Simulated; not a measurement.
# C4H4F4: a spread of methods and bases

Aim: run C4H4F4 under a spread of inputs, and see what each costs and gives.

The runs use an electronic-structure code, Gaussian basis; the settings change from run to run.

**1. The relaxed structure**

The structure was relaxed beforehand with PBE0-D4 in a triple-zeta def2 set.

SMILES `FC/C=C(/F)C(F)F`, 12 atoms, charge 0, spin multiplicity 1.

Atoms are counted from 1 here; the program's logs count them from 0.

Bond lengths: F1–C2 1.377 Å, C2–C3 1.484 Å, C2–H9 1.096 Å, C2–H10 1.096 Å, C3–C4 1.323 Å, C3–H11 1.087 Å, C4–F5 1.338 Å, C4–C6 1.496 Å, C6–F7 1.357 Å, C6–F8 1.356 Å, C6–H12 1.088 Å. Angles: F1–C2–C3 114.1°, F1–C2–H9 107.6°, F1–C2–H10 107.6°, C3–C2–H9 109.7°, C3–C2–H10 109.7°, H9–C2–H10 107.9°, C2–C3–C4 130.3°, C2–C3–H11 113.7°, C4–C3–H11 115.9°, C3–C4–F5 119.1°, C3–C4–C6 129.5°, F5–C4–C6 111.4°, C4–C6–F7 109.4°, C4–C6–F8 109.3°, C4–C6–H12 112.8°, F7–C6–F8 107.1°, F7–C6–H12 109.1°, F8–C6–H12 109.1°.

**2. B97/aug-pcseg-2**

This run has a point charge of 1.00 e beside it.

in.yaml reads:

```yaml
crystal:
  periodic: [false, false, false]
  atoms:
    - {symbol: F, position_ang: [-0.356797, -0.396021, -1.875388]}
    - {symbol: C, position_ang: [-0.970004, -1.108932, -0.869136]}
    - {symbol: C, position_ang: [-0.581022, -0.683740, 0.498873]}
    - {symbol: C, position_ang: [0.252562, 0.262896, 0.896714]}
    - {symbol: F, position_ang: [0.437750, 0.457692, 2.207374]}
    - {symbol: C, position_ang: [1.073352, 1.213001, 0.083040]}
    - {symbol: F, position_ang: [0.732753, 2.487243, 0.400625]}
    - {symbol: F, position_ang: [2.383377, 1.060234, 0.399765]}
    - {symbol: H, position_ang: [-2.053094, -0.998296, -0.996321]}
    - {symbol: H, position_ang: [-0.720846, -2.166710, -1.012290]}
    - {symbol: H, position_ang: [-1.068222, -1.250299, 1.288416]}
    - {symbol: H, position_ang: [0.946990, 1.067733, -0.987571]}
basis:
  gaussian: {orbitals: aug-pcseg-2, point_charges: [{charge: 1.00, position_ang: [5.287, -0.575, 0.386]}]}
hamiltonian: {xc: {name: B97}}
output: {forces: true}
```

The run is started by

```bash
dft run in.yaml --threads 4 --pin off --events-out ev --progress --plain --max-ram 11315MiB
```

Output:

```text
Functional definition: B97
  name "B97"
  cite "Becke, J. Chem. Phys. 107, 8554 (1997) doi:10.1063/1.475007"
  parameter cx = 0.1943
  parameter cx0 = 0.8094
  parameter cx1 = 0.5073
  parameter cx2 = 0.7481
  parameter css0 = 0.1737
  parameter css1 = 2.3487
  parameter css2 = -2.4868
  parameter cos0 = 0.9454
  parameter cos1 = 0.7471
  parameter cos2 = -4.5961
  exchange = spin_sum(e_x_unif_s*poly(b97_u_x, cx0, cx1, cx2)) + cx*exact_x
  correlation = spin_sum(e_c_pw_same_spin*poly(b97_u_same, css0, css1, css2))
      + integral(e_c_pw_opposite_spin*poly(b97_u_opposite, cos0, cos1, cos2))
1840 factors; their error is unknown
mean field evaluation 1: about -15074.9855 eV, gradient 5.6e1 eV
mean field evaluation 2: about -15070.9413 eV, gradient 6.4e1 eV
mean field evaluation 4: about -15081.1320 eV, gradient 6.1e0 eV
mean field evaluation 8: about -15081.1988 eV, gradient 2.0e-1 eV
mean field evaluation 16: about -15081.1771 eV, gradient 1.0e-2 eV
mean field -15081.17713492 eV, -554.2230373192 hartree, gradient 1.8e-5 eV, S^2 0.000000; 0 other end points of the search recorded, 0 dependent functions left out
the calculation of the forces begins
reference -15081.17717966 eV, -554.2230389633 hartree; 32, 32 occupied and 428, 428 virtual orbitals, 1840 factors
Total energy: -15081.17717966 eV, -554.2230389633 hartree
Atom 0 at    -0.356797    -0.396021    -1.875388 Å, force     0.223092     0.175859    -0.266029 eV/Å
Atom 1 at    -0.970004    -1.108932    -0.869136 Å, force    -0.309456    -0.265787    -0.030265 eV/Å
Atom 2 at    -0.581022    -0.683740     0.498873 Å, force    -0.113992    -0.206911     0.095656 eV/Å
Atom 3 at     0.252562     0.262896     0.896714 Å, force     0.019851    -0.063920    -0.133603 eV/Å
Atom 4 at     0.437750     0.457692     2.207374 Å, force     0.129154     0.094621     0.451609 eV/Å
Atom 5 at     1.073352     1.213001     0.083040 Å, force    -1.340997     0.214830    -0.385754 eV/Å
Atom 6 at     0.732753     2.487243     0.400625 Å, force     0.168310     0.107684     0.003969 eV/Å
Atom 7 at     2.383377     1.060234     0.399765 Å, force     1.437135    -0.188683     0.227113 eV/Å
Atom 8 at    -2.053094    -0.998296    -0.996321 Å, force     0.006307    -0.022055     0.006969 eV/Å
Atom 9 at    -0.720846    -2.166710    -1.012290 Å, force    -0.041665    -0.019260    -0.006429 eV/Å
Atom 10 at    -1.068222    -1.250299     1.288416 Å, force    -0.038964     0.014431     0.001100 eV/Å
Atom 11 at     0.946990     1.067733    -0.987571 Å, force     0.046997     0.019186     0.010540 eV/Å
Dipole moment:    -0.799524    -0.575522    -0.223799 e Å
```

Wall time 27 s (4 threads of Arm Neoverse V2, shared host); peak memory 2.6 GiB.

Largest force 1.467 eV/Å, dipole 4.85 D.

**3. RPBE/pcseg-2**

This run has multiplicity 3, a grid of angular degree 47.

Edit in.yaml of step 2 so:

```diff
@@ -16,4 +16,4 @@
 basis:
-  gaussian: {orbitals: aug-pcseg-2, point_charges: [{charge: 1.00, position_ang: [5.287, -0.575, 0.386]}]}
-hamiltonian: {xc: {name: B97}}
-output: {forces: true}
+  gaussian: {orbitals: pcseg-2, final_grid: {core_spheres: 20, valence_spheres: 16, degree: 47}}
+magnetization: {spin_polarized: true, initial_magnetization: 2}
+hamiltonian: {xc: {name: RPBE}}
```

The command is unchanged.

Output:

```text
Functional definition: RPBE
  name "RPBE"
  cite "Hammer, Hansen & Nørskov, Phys. Rev. B 59, 7413 (1999) doi:10.1103/PhysRevB.59.7413"
  cite "Perdew, Burke & Ernzerhof, Phys. Rev. Lett. 77, 3865 (1996) doi:10.1103/PhysRevLett.77.3865"
  parameter kappa = 0.804
  parameter beta = 0.06672455060314922
  exchange = rpbe_x(kappa = kappa, mu = beta*pi^2/3)
  correlation = pbe_c(beta = beta)
1468 factors; their error is unknown
mean field evaluation 1: about -15069.8987 eV, gradient 4.8e1 eV
mean field evaluation 2: about -15048.3192 eV, gradient 7.6e1 eV
mean field evaluation 4: about -15080.2086 eV, gradient 9.0e0 eV
mean field evaluation 8: about -15080.5079 eV, gradient 9.4e-2 eV
mean field evaluation 16: about -15080.4160 eV, gradient 9.2e-4 eV
mean field -15080.41595309 eV, -554.1950644030 hartree, gradient 1.6e-5 eV, S^2 2.006623; 1 other end points of the search recorded, 0 dependent functions left out
reference -15080.41600131 eV, -554.1950661749 hartree; 33, 31 occupied and 263, 265 virtual orbitals, 1468 factors
Total energy: -15080.41600131 eV, -554.1950661749 hartree
```

It took 8.5 s on 4 threads of Arm Neoverse V2, shared host; peak memory 0.52 GiB.

⟨S²⟩ 2.007.

**4. B97/cc-pVDZ**

Options: coordinates scaled by 0.96, high accuracy, the search for lower states set to full.

in.yaml reads:

```yaml
crystal:
  periodic: [false, false, false]
  atoms:
    - {symbol: F, position_ang: [-0.342525, -0.380180, -1.800373]}
    - {symbol: C, position_ang: [-0.931204, -1.064575, -0.834371]}
    - {symbol: C, position_ang: [-0.557781, -0.656390, 0.478918]}
    - {symbol: C, position_ang: [0.242460, 0.252380, 0.860845]}
    - {symbol: F, position_ang: [0.420240, 0.439385, 2.119079]}
    - {symbol: C, position_ang: [1.030418, 1.164481, 0.079718]}
    - {symbol: F, position_ang: [0.703443, 2.387753, 0.384600]}
    - {symbol: F, position_ang: [2.288042, 1.017825, 0.383774]}
    - {symbol: H, position_ang: [-1.970970, -0.958364, -0.956468]}
    - {symbol: H, position_ang: [-0.692012, -2.080042, -0.971798]}
    - {symbol: H, position_ang: [-1.025493, -1.200287, 1.236879]}
    - {symbol: H, position_ang: [0.909110, 1.025023, -0.948068]}
basis:
  gaussian: {orbitals: cc-pVDZ}
hamiltonian: {xc: {name: B97}}
accuracy: high
scf: {lower_state_search: full}
output: {forces: true}
```

Same command.

Output:

```text
Functional definition: B97
  name "B97"
  cite "Becke, J. Chem. Phys. 107, 8554 (1997) doi:10.1063/1.475007"
  parameter cx = 0.1943
  parameter cx0 = 0.8094
  parameter cx1 = 0.5073
  parameter cx2 = 0.7481
  parameter css0 = 0.1737
  parameter css1 = 2.3487
  parameter css2 = -2.4868
  parameter cos0 = 0.9454
  parameter cos1 = 0.7471
  parameter cos2 = -4.5961
  exchange = spin_sum(e_x_unif_s*poly(b97_u_x, cx0, cx1, cx2)) + cx*exact_x
  correlation = spin_sum(e_c_pw_same_spin*poly(b97_u_same, css0, css1, css2))
      + integral(e_c_pw_opposite_spin*poly(b97_u_opposite, cos0, cos1, cos2))
3103 factors; integrals over basis functions are off by at most 3.4e-9 eV
mean field evaluation 1: about -15069.3245 eV, gradient 4.6e1 eV
mean field evaluation 2: about -15069.6829 eV, gradient 4.6e1 eV
mean field evaluation 4: about -15073.8206 eV, gradient 1.2e1 eV
mean field evaluation 8: about -15074.1410 eV, gradient 6.1e-1 eV
mean field evaluation 16: about -15074.1417 eV, gradient 1.6e-4 eV
mean field -15074.14169456 eV, -553.9644896547 hartree, gradient 7.2e-8 eV, S^2 0.000000; 0 other end points of the search recorded, 0 dependent functions left out
the calculation of the forces begins
reference -15074.14169627 eV, -553.9644897176 hartree; 32, 32 occupied and 100, 100 virtual orbitals, 3103 factors
Total energy: -15074.14169627 eV, -553.9644897176 hartree
Atom 0 at    -0.342525    -0.380180    -1.800373 Å, force     1.344748     1.568430    -2.516411 eV/Å
Atom 1 at    -0.931204    -1.064575    -0.834371 Å, force    -0.320305    -0.366558    -0.007452 eV/Å
Atom 2 at    -0.557781    -0.656390     0.478918 Å, force    -1.622504    -1.849838    -0.572862 eV/Å
Atom 3 at     0.242460     0.252380     0.860845 Å, force     1.007005     1.145454    -0.146941 eV/Å
Atom 4 at     0.420240     0.439385     2.119079 Å, force     0.589251     0.627877     3.651782 eV/Å
Atom 5 at     1.030418     1.164481     0.079718 Å, force    -0.438780    -0.501443    -0.999017 eV/Å
Atom 6 at     0.703443     2.387753     0.384600 Å, force    -1.023928     3.444927     0.778649 eV/Å
Atom 7 at     2.288042     1.017825     0.383774 Å, force     3.561512    -0.517519     0.775098 eV/Å
Atom 8 at    -1.970970    -0.958364    -0.956468 Å, force    -2.195593     0.047346    -0.197367 eV/Å
Atom 9 at    -0.692012    -2.080042    -0.971798 Å, force     0.330798    -2.168490    -0.227285 eV/Å
Atom 10 at    -1.025493    -1.200287     1.236879 Å, force    -0.964863    -1.121687     1.589411 eV/Å
Atom 11 at     0.909110     1.025023    -0.948068 Å, force    -0.267339    -0.308498    -2.127604 eV/Å
Dipole moment:    -0.403555    -0.463036    -0.149614 e Å
```

It took 17 s on 4 threads of Arm Neoverse V2, shared host; peak memory 0.91 GiB.

Largest force 3.752 eV/Å, dipole 3.04 D.

**5. RPA/def2-SVPD**

Options: high accuracy.

in.yaml reads:

```yaml
crystal:
  periodic: [false, false, false]
  atoms:
    - {symbol: F, position_ang: [-0.356797, -0.396021, -1.875388]}
    - {symbol: C, position_ang: [-0.970004, -1.108932, -0.869136]}
    - {symbol: C, position_ang: [-0.581022, -0.683740, 0.498873]}
    - {symbol: C, position_ang: [0.252562, 0.262896, 0.896714]}
    - {symbol: F, position_ang: [0.437750, 0.457692, 2.207374]}
    - {symbol: C, position_ang: [1.073352, 1.213001, 0.083040]}
    - {symbol: F, position_ang: [0.732753, 2.487243, 0.400625]}
    - {symbol: F, position_ang: [2.383377, 1.060234, 0.399765]}
    - {symbol: H, position_ang: [-2.053094, -0.998296, -0.996321]}
    - {symbol: H, position_ang: [-0.720846, -2.166710, -1.012290]}
    - {symbol: H, position_ang: [-1.068222, -1.250299, 1.288416]}
    - {symbol: H, position_ang: [0.946990, 1.067733, -0.987571]}
basis:
  gaussian: {orbitals: def2-SVPD}
hamiltonian: {xc: {name: HF}}
correlation: {method: rpa}
accuracy: high
```

The command is unchanged.

Output:

```text
Functional definition: HF
  name "HF"
  cite "Fock, Z. Phys. 61, 126 (1930) doi:10.1007/BF01340294"
  parent pbe
  exchange = exact_x
  correlation = 0
4168 factors; integrals over basis functions are off by at most 3.4e-9 eV
mean field evaluation 1: about -14992.2023 eV, gradient 4.4e1 eV
mean field evaluation 2: about -14992.2066 eV, gradient 4.4e1 eV
mean field evaluation 4: about -14996.4422 eV, gradient 4.6e0 eV
mean field evaluation 8: about -14996.5071 eV, gradient 2.7e-4 eV
mean field -14996.50705119 eV, -551.1114691337 hartree, gradient 1.9e-8 eV, S^2 0.000000; 0 other end points of the search recorded, 0 dependent functions left out
8 core orbitals not correlated: weight in the atoms' cores, before any rotation towards them, 1.000 or more for the frozen orbitals, at most 0.000 for the correlated occupied ones
reference -14996.50705119 eV, -551.1114691337 hartree; 24, 24 occupied and 172, 172 virtual orbitals, 4168 factors
Total energy: -15036.18874631 eV, -552.5697445323 hartree
```

Wall time 18 s (4 threads of Arm Neoverse V2, shared host); peak memory 1.5 GiB.

**6. rPW86-PBE/ANO-RCC-VTZP**

Set apart from the defaults: a grid of angular degree 23, a point charge of 1.00 e beside it.

Edit in.yaml of step 5 so:

```diff
@@ -16,5 +16,4 @@
 basis:
-  gaussian: {orbitals: def2-SVPD}
-hamiltonian: {xc: {name: HF}}
-correlation: {method: rpa}
-accuracy: high
+  gaussian: {orbitals: ANO-RCC-VTZP, final_grid: {core_spheres: 8, valence_spheres: 7, degree: 23}, point_charges: [{charge: 1.00, position_ang: [7.058, -0.681, 0.212]}]}
+hamiltonian: {xc: {name: rPW86-PBE}}
+output: {forces: true}
```

Same command.

Output:

```text
Functional definition: rPW86-PBE
  name "rPW86-PBE"
  cite "Murray, Lee & Langreth, J. Chem. Theory Comput. 5, 2754 (2009) doi:10.1021/ct900365q"
  cite "Perdew, Burke & Ernzerhof, Phys. Rev. Lett. 77, 3865 (1996) doi:10.1103/PhysRevLett.77.3865"
  parent pbe
  exchange = rpw86_x
  correlation = pbe_c
1932 factors; their error is unknown
mean field evaluation 1: about -15116.2240 eV, gradient 6.6e1 eV
mean field evaluation 2: about -15106.8923 eV, gradient 8.8e1 eV
mean field evaluation 4: about -15124.8884 eV, gradient 8.1e0 eV
mean field evaluation 8: about -15125.0326 eV, gradient 2.5e-1 eV
mean field evaluation 16: about -15124.9824 eV, gradient 4.4e-3 eV
mean field -15124.98244357 eV, -555.8328527200 hartree, gradient 4.9e-5 eV, S^2 0.000000; 0 other end points of the search recorded, 0 dependent functions left out
the calculation of the forces begins
reference -15124.98262220 eV, -555.8328592844 hartree; 32, 32 occupied and 264, 264 virtual orbitals, 1932 factors
Total energy: -15124.98262220 eV, -555.8328592844 hartree
Relativity: scalar
Atom 0 at    -0.356797    -0.396021    -1.875388 Å, force     0.519887     0.549489    -0.852417 eV/Å
Atom 1 at    -0.970004    -1.108932    -0.869136 Å, force    -0.523958    -0.539405     0.557293 eV/Å
Atom 2 at    -0.581022    -0.683740     0.498873 Å, force    -0.259433    -0.341635     0.013202 eV/Å
Atom 3 at     0.252562     0.262896     0.896714 Å, force     0.022859    -0.005057    -0.733343 eV/Å
Atom 4 at     0.437750     0.457692     2.207374 Å, force     0.214265     0.203866     1.185164 eV/Å
Atom 5 at     1.073352     1.213001     0.083040 Å, force    -1.244882    -0.555588    -0.583119 eV/Å
Atom 6 at     0.732753     2.487243     0.400625 Å, force    -0.186517     1.053748     0.208285 eV/Å
Atom 7 at     2.383377     1.060234     0.399765 Å, force     1.712805    -0.192186     0.311661 eV/Å
Atom 8 at    -2.053094    -0.998296    -0.996321 Å, force    -0.104166    -0.023727    -0.026075 eV/Å
Atom 9 at    -0.720846    -2.166710    -1.012290 Å, force    -0.021028    -0.125359    -0.034717 eV/Å
Atom 10 at    -1.068222    -1.250299     1.288416 Å, force    -0.079662    -0.054779     0.053990 eV/Å
Atom 11 at     0.946990     1.067733    -0.987571 Å, force     0.000122    -0.006054    -0.112594 eV/Å
Dipole moment:    -0.653472    -0.575888    -0.194506 e Å
```

Wall time 7 s (4 threads of Arm Neoverse V2, shared host); peak memory 0.69 GiB.

Largest force 1.752 eV/Å, dipole 4.29 D.

**7. LC-wPBE/def2-mTZVP**

Set apart from the defaults: atoms shaken by 0.15 Å, density fitting with def2-universal-jkfit, the search for lower states set to off.

in.yaml reads:

```yaml
crystal:
  periodic: [false, false, false]
  atoms:
    - {symbol: F, position_ang: [-0.332400, -0.358843, -1.784219]}
    - {symbol: C, position_ang: [-0.741105, -1.022057, -0.586888]}
    - {symbol: C, position_ang: [-0.494831, -0.920770, 0.516010]}
    - {symbol: C, position_ang: [0.098906, 0.120392, 1.147362]}
    - {symbol: F, position_ang: [0.361296, 0.419507, 2.230049]}
    - {symbol: C, position_ang: [1.030580, 1.191982, 0.191976]}
    - {symbol: F, position_ang: [0.404272, 2.402622, 0.080303]}
    - {symbol: F, position_ang: [2.096791, 0.726766, 0.458484]}
    - {symbol: H, position_ang: [-1.877839, -1.203836, -0.963608]}
    - {symbol: H, position_ang: [-0.690458, -2.154480, -1.013150]}
    - {symbol: H, position_ang: [-1.141128, -0.967958, 1.192490]}
    - {symbol: H, position_ang: [0.702912, 0.933863, -0.881192]}
basis:
  gaussian: {orbitals: def2-mTZVP, fitting: {mean_field: def2-universal-jkfit}}
hamiltonian: {xc: {name: LC-wPBE}}
scf: {lower_state_search: off}
output: {forces: true}
```

Same command.

Output:

```text
Functional definition: LC-wPBE
  name "LC-wPBE"
  cite "Vydrov & Scuseria, J. Chem. Phys. 125, 234109 (2006) doi:10.1063/1.2409292"
  cite "Heyd & Scuseria, J. Chem. Phys. 120, 7274 (2004) doi:10.1063/1.1668634"
  cite "Ernzerhof & Perdew, J. Chem. Phys. 109, 3313 (1998) doi:10.1063/1.476928"
  cite "Perdew, Burke & Ernzerhof, Phys. Rev. Lett. 77, 3865 (1996) doi:10.1103/PhysRevLett.77.3865"
  parent pbe
  parameter omega = 0.4/bohr
  exchange = pbe_x_sr(omega) + exact_x_lr(omega)
  correlation = pbe_c
these checks for a lower state are left out or cut short: stability, starts, cluster_reference, orbital_swaps, neighbouring_geometries, increment
680 factors; integrals over basis functions are off by at most 1.6e0 eV
680 factors; integrals over basis functions are off by at most 1.1e-6 eV
mean field evaluation 1: about -15059.3197 eV, gradient 5.9e1 eV
mean field evaluation 2: about -15061.0242 eV, gradient 5.4e1 eV
mean field evaluation 4: about -15065.7986 eV, gradient 3.2e0 eV
mean field evaluation 8: about -15065.8216 eV, gradient 1.1e-1 eV
mean field evaluation 16: about -15065.8217 eV, gradient 7.9e-5 eV
mean field -15065.82165159 eV, -553.6587337152 hartree, gradient 4.5e-6 eV, S^2 0.000000; 0 other end points of the search recorded, 0 dependent functions left out
the calculation of the forces begins
reference -15065.82165159 eV, -553.6587337154 hartree; 32, 32 occupied and 132, 132 virtual orbitals, 680 factors
Total energy: -15065.82165159 eV, -553.6587337154 hartree
Atom 0 at    -0.332400    -0.358843    -1.784219 Å, force     0.880696     0.720906     0.951222 eV/Å
Atom 1 at    -0.741105    -1.022057    -0.586888 Å, force   -10.594493    -9.028457   -30.277368 eV/Å
Atom 2 at    -0.494831    -0.920770     0.516010 Å, force    10.882897     7.837401    22.817416 eV/Å
Atom 3 at     0.098906     0.120392     1.147362 Å, force     1.090745     0.704557   -16.449895 eV/Å
Atom 4 at     0.361296     0.419507     2.230049 Å, force     1.255182     1.739929    13.877917 eV/Å
Atom 5 at     1.030580     1.191982     0.191976 Å, force   -14.610774    -4.291337    -6.242080 eV/Å
Atom 6 at     0.404272     2.402622     0.080303 Å, force     1.807553     2.842762     2.601887 eV/Å
Atom 7 at     2.096791     0.726766     0.458484 Å, force    11.262272    -0.001564     2.784343 eV/Å
Atom 8 at    -1.877839    -1.203836    -0.963608 Å, force     1.444994     1.427037     1.894693 eV/Å
Atom 9 at    -0.690458    -2.154480    -1.013150 Å, force     1.277097     1.555334     0.949846 eV/Å
Atom 10 at    -1.141128    -0.967958     1.192490 Å, force    -6.367191    -3.100624     5.630188 eV/Å
Atom 11 at     0.702912     0.933863    -0.881192 Å, force     1.671025    -0.405945     1.461829 eV/Å
Dipole moment:    -0.176200    -0.283555     0.353909 e Å
Checks for a lower state left out: stability, starts, cluster_reference, orbital_swaps, neighbouring_geometries, increment
```

Run time: 1.5 s. Hardware: 4 threads of Arm Neoverse V2, shared host; peak memory 0.27 GiB.

Largest force 33.324 eV/Å, dipole 2.34 D.

(Continued in part 2 of 2.)
